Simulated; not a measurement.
# CH4Ge (singlet): inputs that go wrong

3 inputs are run for CH4Ge (singlet) as typed; the log has to tell whether the result can be used and what must change.

The runs use an electronic-structure code, Gaussian basis; the settings change from run to run.

17 further runs of the same task are left out: 3 that didn't finish, 14 set aside as unsound or not needed.

## Step 1: The geometry

The geometry is a PBE0/def2-TZVP stationary point (not a proven minimum) of the parent state, kept for this charge and spin. No spin-orbit coupling is included. The filled d shell of Ge may be among the frozen orbitals whatever the setting's name suggests; the logs give the count.

6 atoms, charge 0, spin multiplicity 1.

Atoms are counted from 1 here; the program's logs count them from 0.

Bond lengths: Ge1–C2 1.925 Å, Ge1–H3 1.548 Å, Ge1–H4 1.548 Å, C2–H5 1.084 Å, C2–H6 1.087 Å. Angles: C2–Ge1–H3 111.4°, C2–Ge1–H4 111.4°, H3–Ge1–H4 108.7°, Ge1–C2–H5 122.3°, Ge1–C2–H6 121.7°, H5–C2–H6 115.9°.

## Step 2: Input 1

File in.yaml:

```yaml
crystal:
  periodic: [false, false, false]
  atoms:
    - {symbol: Ge, position_ang: [0.030694, 0.000000, 0.303527]}
    - {symbol: C, position_ang: [-0.061588, 0.000000, -1.618867]}
    - {symbol: H, position_ang: [-0.645657, 1.257889, 0.901692]}
    - {symbol: H, position_ang: [-0.645656, -1.257890, 0.901692]}
    - {symbol: H, position_ang: [0.825261, 0.000000, -2.241892]}
    - {symbol: H, position_ang: [-1.012086, 0.000000, -2.145491]}
basis:
  gaussian: {orbitals: cc-pVDZ}
magnetization: {spin_polarized: false}
correlation: {method: ccsd_t, frozen_orbitals: {Ge: 20}}
accuracy: high
```

Run with:

```sh
$ dft run in.yaml --threads 1 --pin off --events-out ev --progress --plain --max-ram 2393MiB
```

Log:

```text
Functional definition: HF
  name "HF"
  cite "Fock, Z. Phys. 61, 126 (1930) doi:10.1007/BF01340294"
  parent pbe
  exchange = exact_x
  correlation = 0
Error: "frozen_orbitals" has no count for C
```

It took 0.03 s on 1 thread of Arm Neoverse V2, shared host.

What is wrong: The run was refused. The frozen-orbital counts are incomplete or too large. Fix: leave frozen_orbitals out, or give each element a count that its core has.

## Step 3: Input 2

File in.yaml:

```yaml
crystal:
  periodic: [false, false, false]
  atoms:
    - {symbol: Ge, position_ang: [0.030694, 0.000000, 0.303527]}
    - {symbol: C, position_ang: [-0.061588, 0.000000, -1.618867]}
    - {symbol: H, position_ang: [-0.645657, 1.257889, 0.901692]}
    - {symbol: H, position_ang: [-0.645656, -1.257890, 0.901692]}
    - {symbol: H, position_ang: [0.825261, 0.000000, -2.241892]}
    - {symbol: H, position_ang: [-1.012086, 0.000000, -2.145491]}
basis:
  gaussian: {orbitals: def2-mTZVP}
magnetization: {spin_polarized: false}
hamiltonian: {pseudopotentials: {relativity: scalar}}
correlation: {method: ccsd_t, frozen_orbitals: {Ge: 20}}
scf: {lower_state_search: full}
output: {forces: true}
```

Launched as before.

Log:

```text
Functional definition: HF
  name "HF"
  cite "Fock, Z. Phys. 61, 126 (1930) doi:10.1007/BF01340294"
  parent pbe
  exchange = exact_x
  correlation = 0
Error: "frozen_orbitals" has no count for C
```

Wall time 0.06 s (1 thread of Arm Neoverse V2, shared host).

What is wrong: The run was refused. The frozen-orbital counts are incomplete or too large. Fix: leave frozen_orbitals out, or give each element a count that its core has.

## Step 4: Input 3

File in.yaml:

```yaml
crystal:
  periodic: [false, false, false]
  atoms:
    - {symbol: Ge, position_ang: [0.030694, 0.000000, 0.303527]}
    - {symbol: C, position_ang: [-0.061588, 0.000000, -1.618867]}
    - {symbol: H, position_ang: [-0.645657, 1.257889, 0.901692]}
    - {symbol: H, position_ang: [-0.645656, -1.257890, 0.901692]}
    - {symbol: H, position_ang: [0.825261, 0.000000, -2.241892]}
    - {symbol: H, position_ang: [-1.012086, 0.000000, -2.145491]}
basis:
  gaussian: {orbitals: def2-TZVPP}
magnetization: {spin_polarized: false}
correlation: {method: ccsdtq, electrons: all}
output: {forces: true}
```

Same command.

Log:

```text
Functional definition: HF
  name "HF"
  cite "Fock, Z. Phys. 61, 126 (1930) doi:10.1007/BF01340294"
  parent pbe
  exchange = exact_x
  correlation = 0
1698 factors; integrals over basis functions are off by at most 2.5e-7 eV
mean field evaluation 1: about -57557.7150 eV, gradient 3.9e1 eV
mean field evaluation 2: about -57557.7771 eV, gradient 3.9e1 eV
mean field evaluation 4: about -57562.0985 eV, gradient 3.3e0 eV
mean field evaluation 8: about -57562.1576 eV, gradient 4.0e-1 eV
mean field evaluation 16: about -57562.1592 eV, gradient 7.0e-3 eV
mean field evaluation 32: about -57562.7019 eV, gradient 2.1e-1 eV
mean field evaluation 64: about -57562.1576 eV, gradient 6.8e-1 eV
mean field evaluation 96: about -57562.6495 eV, gradient 1.1e0 eV
mean field evaluation 128: about -57561.8544 eV, gradient 9.4e-3 eV
mean field evaluation 160: about -57562.1589 eV, gradient 1.2e-1 eV
mean field -57562.70223724 eV, -2115.3902898175 hartree, gradient 1.9e-6 eV, S^2 0.000000; 7 other end points of the search recorded, 0 dependent functions left out; unrestricted orbitals would lower it
determinant -57562.70223724 eV, -2115.3902898175 hartree, with singles and doubles -57579.84167859 eV, -2116.0201526696 hartree
determinant -57562.15921765 eV, -2115.3703342159 hartree, with singles and doubles -57578.42653107 eV, -2115.9681469574 hartree
```

Wall time 99 s (1 thread of Arm Neoverse V2, shared host).

Diagnosis: The run was cut at its time limit. The job is too large for the time given. Cure: a smaller basis or space, or a lower level; a longer limit helps only where the log shows it near its end.

## Step 5: Summary

| input | level | ended | cause | time |
| --- | --- | --- | --- | --- |
| 1 | CCSD(T) on RHF/cc-pVDZ | refused | the frozen-orbital counts are incomplete or too large | 0.03 s |
| 2 | CCSD(T) on RHF/def2-mTZVP | refused | the frozen-orbital counts are incomplete or too large | 0.06 s |
| 3 | CCSDTQ on RHF/def2-TZVPP | cut at its time limit | the job is too large for the time given | 99 s |

2 refused, 1 cut at its time limit.
